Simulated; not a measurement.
# Zr2Ga: energies, forces and stress near the listed structure, part 2 of 2

Aim: see how energy, forces, stress and gap of Zr2Ga answer to random distortions, distortions that keep the symmetry, other functionals. Nothing is relaxed unless a step says so.

DFT PBE, scalar-relativistic, plane waves, PAW. The steps go on from the part before.

## (4) Another functional, on a distorted cell: r2SCAN

Against the listed cell: strain xx, yy, zz, yz, xz, xy = -2.6, -2.6, +6.4, +0.0, +0.0, +0.0 %; atoms moved by 0.25 Å root mean square, at most 0.31 Å.

The input, input.yaml:

```yaml
crystal:
  lattice:
    - [-3.26827176, 3.26827176, 2.89368014]
    - [3.26827176, -3.26827176, 2.89368014]
    - [3.26827176, 3.26827176, -2.89368014]
  atoms:
    - { symbol: Zr, position: [0.1865758424, 0.6865758424, 0.8731516848] }
    - { symbol: Zr, position: [0.6865758424, 0.8134241576, 0.5] }
    - { symbol: Zr, position: [0.8134241576, 0.3134241576, 0.1268483152] }
    - { symbol: Zr, position: [0.3134241576, 0.1865758424, 0.5] }
    - { symbol: Ga, position: [0.75, 0.75, 0.0] }
    - { symbol: Ga, position: [0.25, 0.25, 0.0] }
basis:
  ecutwfc: 500
kpoints:
  mp_grid: { grid: [8, 8, 8] }
hamiltonian:
  xc: r2scan
scf:
  occupations: { method: gaussian, width: 0.1 }
output:
  forces: true
  stress: true
  eigenvalues: true
```

Command:

```bash
$ dft run input.yaml --threads 1 --pin off --max-ram 1331MiB --backend cpu --events-out ev --progress --plain --runs-dir out
```

Log, shortened:

```text
Warning: RAYON_NUM_THREADS=1 ignored (pool sized by the plan → 1); use --threads N
[...]
Pseudopotentials: kind: paw
Pseudopotential: Zr, paw, valence charge 12, recommended cutoff 500 eV (meta_gga), Zr.paw
Pseudopotential: Ga, paw, valence charge 13, recommended cutoff 500 eV (meta_gga), Ga.paw
Functional definition: r2SCAN
[...]
Crystal: 6 atoms, lattice volume = 123.637 Å³
Basis set: ecut = 500 eV, 3111 PW (Γ), exchange–correlation on 160×160×160 points (64 copies of the dense FFT grid, shifted against one another)
Bands: 45, of which v1, the nominal top of the filled ones, is band 37 counted from 1 (36 counted from 0)
Symmetry: 16 space group operations
Space group: I4/mcm (ITA 140), of the structure as read, at distance tolerance 5.0e-5 Å
k-points: 59 of 512
[...]
SCF iter   1: F=—  HF=-24362.538010 eV  |F-HF|=—  |Δ(HF+E_count)|=         —  Δρ=8.36e-3  dr2=1.20e-1  dr2_τ=3.43e-2  ethr=1.77e-3  ⟨swp⟩=5.2  Hψ=9954  notcnv=0
[...]
SCF iter   8: F=-24362.622638 eV  HF=-24362.622638 eV  |F-HF|=1.46e-8  |Δ(HF+E_count)|=   1.50e-7  Δρ=4.47e-6  dr2=3.10e-8  dr2_τ=1.59e-9  ethr=1.35e-10  ⟨swp⟩=8.9  Hψ=10900  notcnv=0
[...]
SCF converged after 8 iterations
Free energy (F): -24362.622638 eV
[...]
E sigma→0 (E₀):  -24362.602001 eV
Entropy (-TS):   -0.041274 eV (-6.879 meV/atom)
Fermi energy:    13.175523 eV
[...]
--- Forces (eV/Å), atoms counted from 1 ---
  atom   1  Zr    -1.08848489    -1.08848489     0.00000000
  atom   2  Zr     1.08848489    -1.08848489    -0.00000000
  atom   3  Zr     1.08848489     1.08848489     0.00000000
  atom   4  Zr    -1.08848489     1.08848489     0.00000000
  atom   5  Ga     0.00000000     0.00000000     0.00000000
  atom   6  Ga     0.00000000     0.00000000     0.00000000
[...]
--- Stress (GPa, compression-positive) ---
        5.157001      -0.000000       0.000000
       -0.000000       5.157001       0.000000
        0.000000       0.000000       3.588653
  P = ⅓ Tr σ = 4.6342 GPa (46.342 kbar)
--- Band table (eV; the first three rows and the last of 59) ---
[...]
```

It took 21 s on 1 thread of an x86-64 CPU, shared host; peak memory 0.89 GiB.

## (5) A distortion that keeps the symmetry

Against the listed cell: strain xx, yy, zz, yz, xz, xy = -0.7, -0.7, +8.3, +0.0, +0.0, +0.0 %; atoms moved by 0.10 Å root mean square, at most 0.12 Å.

The input, input.yaml:

```yaml
crystal:
  lattice:
    - [-3.33209838, 3.33209838, 2.945413195]
    - [3.33209838, -3.33209838, 2.945413195]
    - [3.33209838, 3.33209838, -2.945413195]
  atoms:
    - { symbol: Zr, position: [0.141389663, 0.641389663, 0.7827793261] }
    - { symbol: Zr, position: [0.641389663, 0.858610337, 0.5] }
    - { symbol: Zr, position: [0.858610337, 0.358610337, 0.2172206739] }
    - { symbol: Zr, position: [0.358610337, 0.141389663, 0.5] }
    - { symbol: Ga, position: [0.75, 0.75, 0.0] }
    - { symbol: Ga, position: [0.25, 0.25, 0.0] }
basis:
  ecutwfc: 420
kpoints:
  mp_grid: { grid: [8, 8, 8] }
hamiltonian:
  xc: pbe
scf:
  occupations: { method: gaussian, width: 0.1 }
output:
  forces: true
  stress: true
  eigenvalues: true
  populations: true
```

Command:

```bash
$ dft run input.yaml --threads 1 --pin off --max-ram 1331MiB --backend cpu --events-out ev --progress --plain --runs-dir out
```

Log, shortened:

```text
Warning: RAYON_NUM_THREADS=1 ignored (pool sized by the plan → 1); use --threads N
[...]
Pseudopotentials: kind: paw
Pseudopotential: Zr, paw, valence charge 12, recommended cutoff 420 eV (normal), Zr.paw
Pseudopotential: Ga, paw, valence charge 13, recommended cutoff 420 eV (normal), Ga.paw
Functional definition: PBE
[...]
Crystal: 6 atoms, lattice volume = 130.810 Å³
Basis set: ecut = 420 eV, 2545 PW (Γ), exchange–correlation on 80×80×80 points (8 copies of the dense FFT grid, shifted against one another)
Bands: 45, of which v1, the nominal top of the filled ones, is band 37 counted from 1 (36 counted from 0)
Symmetry: 16 space group operations
Space group: I4/mcm (ITA 140), of the structure as read, at distance tolerance 5.1e-5 Å
k-points: 59 of 512
[...]
SCF iter   1: F=—  HF=-24303.511498 eV  |F-HF|=—  |Δ(HF+E_count)|=         —  Δρ=3.39e-3  dr2=1.17e-2  ethr=1.77e-3  ⟨swp⟩=5.4  Hψ=10454  notcnv=0
[...]
Free energy (F): -24303.511434 eV
[...]
E sigma→0 (E₀):  -24303.498697 eV
Entropy (-TS):   -0.025474 eV (-4.246 meV/atom)
Fermi energy:    12.162543 eV
[...]
--- Forces (eV/Å), atoms counted from 1 ---
  atom   1  Zr     1.04306486     1.04306486     0.00000000
  atom   2  Zr    -1.04306486     1.04306486    -0.00000000
  atom   3  Zr    -1.04306486    -1.04306486     0.00000000
  atom   4  Zr     1.04306486    -1.04306486     0.00000000
  atom   5  Ga    -0.00000000     0.00000000     0.00000000
  atom   6  Ga     0.00000000    -0.00000000     0.00000000
[...]
--- Stress (GPa, compression-positive) ---
       -3.597666       0.000000      -0.000000
        0.000000      -3.597666      -0.000000
        0.000000       0.000000     -11.695291
  P = ⅓ Tr σ = -6.2969 GPa (-62.969 kbar)
--- Band table (eV; the first three rows and the last of 59) ---
[...]
--- Löwdin populations: 6 sites ---
  site symbol       q [e]
     0     Zr     11.5787
     1     Zr     11.5787
     2     Zr     11.5787
     3     Zr     11.5787
     4     Ga     13.7230
     5     Ga     13.7230
  spilling = 0.003231 (of n_electrons = 74.000000)
```

Wall time 13 s (1 thread of an x86-64 CPU, shared host); peak memory 0.59 GiB.

By site:

| atom | Löwdin electrons |
| --- | --- |
| Zr1 | 11.58 |
| Zr2 | 11.58 |
| Zr3 | 11.58 |
| Zr4 | 11.58 |
| Ga5 | 13.72 |
| Ga6 | 13.72 |

The Löwdin counts miss 0.24 of the 74 electrons, which the atomic orbitals do not span, so they are no charges.

## (6) Random moves and strain, cell strained

Against the listed cell: strain xx, yy, zz, yz, xz, xy = +1.4, -0.8, -1.2, -0.2, -1.8, -3.0 %; atoms moved by 0.10 Å root mean square, at most 0.15 Å.

The input, input.yaml:

```yaml
crystal:
  lattice:
    - [-3.54956882, 3.42329577, 2.739802905]
    - [3.4508329, -3.43536591, 2.632877385]
    - [3.34832882, 3.23412591, -2.754694665]
  atoms:
    - { symbol: Zr, position: [0.1786600445, 0.6608425132, 0.833999523] }
    - { symbol: Zr, position: [0.6276029747, 0.8281025573, 0.4770960048] }
    - { symbol: Zr, position: [0.852632954, 0.3608678973, 0.1901865236] }
    - { symbol: Zr, position: [0.3353429627, 0.1529844057, 0.4993187239] }
    - { symbol: Ga, position: [0.7663200457, 0.7648948817, 0.0017501491] }
    - { symbol: Ga, position: [0.2394428576, 0.2323095839, -0.0023509243] }
basis:
  ecutwfc: 420
kpoints:
  mp_grid: { grid: [8, 8, 8] }
hamiltonian:
  xc: pbe
scf:
  occupations: { method: gaussian, width: 0.1 }
output:
  forces: true
  stress: true
  eigenvalues: true
```

Command:

```bash
$ dft run input.yaml --threads 1 --pin off --max-ram 1331MiB --backend cpu --events-out ev --progress --plain --runs-dir out
```

Log, shortened:

```text
Warning: RAYON_NUM_THREADS=1 ignored (pool sized by the plan → 1); use --threads N
[...]
Pseudopotentials: kind: paw
Pseudopotential: Zr, paw, valence charge 12, recommended cutoff 420 eV (normal), Zr.paw
Pseudopotential: Ga, paw, valence charge 13, recommended cutoff 420 eV (normal), Ga.paw
Functional definition: PBE
[...]
Crystal: 6 atoms, lattice volume = 121.447 Å³
Basis set: ecut = 420 eV, 2367 PW (Γ), exchange–correlation on 80×80×80 points (8 copies of the dense FFT grid, shifted against one another)
Bands: 45, of which v1, the nominal top of the filled ones, is band 37 counted from 1 (36 counted from 0)
Symmetry: 1 space group operations
Space group: P1 (ITA 1), of the structure as read, at distance tolerance 5.0e-5 Å
k-points: 260 of 512 (time reversal used)
[...]
SCF iter   1: F=—  HF=-24303.933924 eV  |F-HF|=—  |Δ(HF+E_count)|=         —  Δρ=3.43e-3  dr2=1.80e-2  ethr=1.77e-3  ⟨swp⟩=5.4  Hψ=45953  notcnv=0
[...]
SCF iter   7: F=-24303.931083 eV  HF=-24303.931083 eV  |F-HF|=1.73e-9  |Δ(HF+E_count)|=   1.24e-8  Δρ=2.54e-6  dr2=7.95e-9  ethr=1.35e-10  ⟨swp⟩=8.3  Hψ=39672  notcnv=0
[...]
SCF converged after 7 iterations
Free energy (F): -24303.931083 eV
[...]
E sigma→0 (E₀):  -24303.917365 eV
Entropy (-TS):   -0.027434 eV (-4.572 meV/atom)
Fermi energy:    13.324769 eV
[...]
--- Forces (eV/Å), atoms counted from 1 ---
  atom   1  Zr    -0.11327034    -0.82103076    -0.13085204
  atom   2  Zr     0.49319863     0.29168393     0.42165375
  atom   3  Zr    -0.07421496     0.29887730    -0.22999995
  atom   4  Zr     0.13390727     0.86197462     0.10299699
  atom   5  Ga    -0.17713294    -0.36951523    -0.46489030
  atom   6  Ga    -0.26249855    -0.26199118     0.30109354
[...]
--- Stress (GPa, compression-positive) ---
       -0.224511       3.371016       2.920287
        3.371016       3.147917       0.215548
        2.920287       0.215548       4.543905
  P = ⅓ Tr σ = 2.4891 GPa (24.891 kbar)
--- Band table (eV; the first three rows and the last of 260) ---
[...]
```

It took 65 s on 1 thread of an x86-64 CPU, shared host; peak memory 1.2 GiB.

## (7) All points side by side

What follows sums up all 2 parts.

| step | case | energy (meV/atom) | pressure (GPa) | largest force (eV/Å) | gap on the mesh (eV) |
| --- | --- | --- | --- | --- | --- |
| 2 | random moves and strain, cell strained | +0.0 | -4.5 | 1.14 | 0.00 |
| 4 | another functional, on a distorted cell: r2SCAN | n/a | 4.6 | 1.54 | 0.00 |
| 5 | a distortion that keeps the symmetry | +72.0* | -6.3 | 1.48 | 0.00 |
| 6 | random moves and strain, cell strained | +2.2* | 2.5 | 0.88 | 0.00 |

Energies are counted from step 2, with the smearing taken to zero; a star marks another k mesh, which can shift energies by itself, so starred rows don't rank against the others. Other atoms or functionals have another zero of energy (n/a). A gap of 0.00 means none on the mesh at this level.

What this shows: Among the distorted cells of the listed formula and level the largest force, 1.48 eV/Å, comes in step 5, shared by 4 atoms. The distorted cells of the listed formula and level show no gap on the mesh.
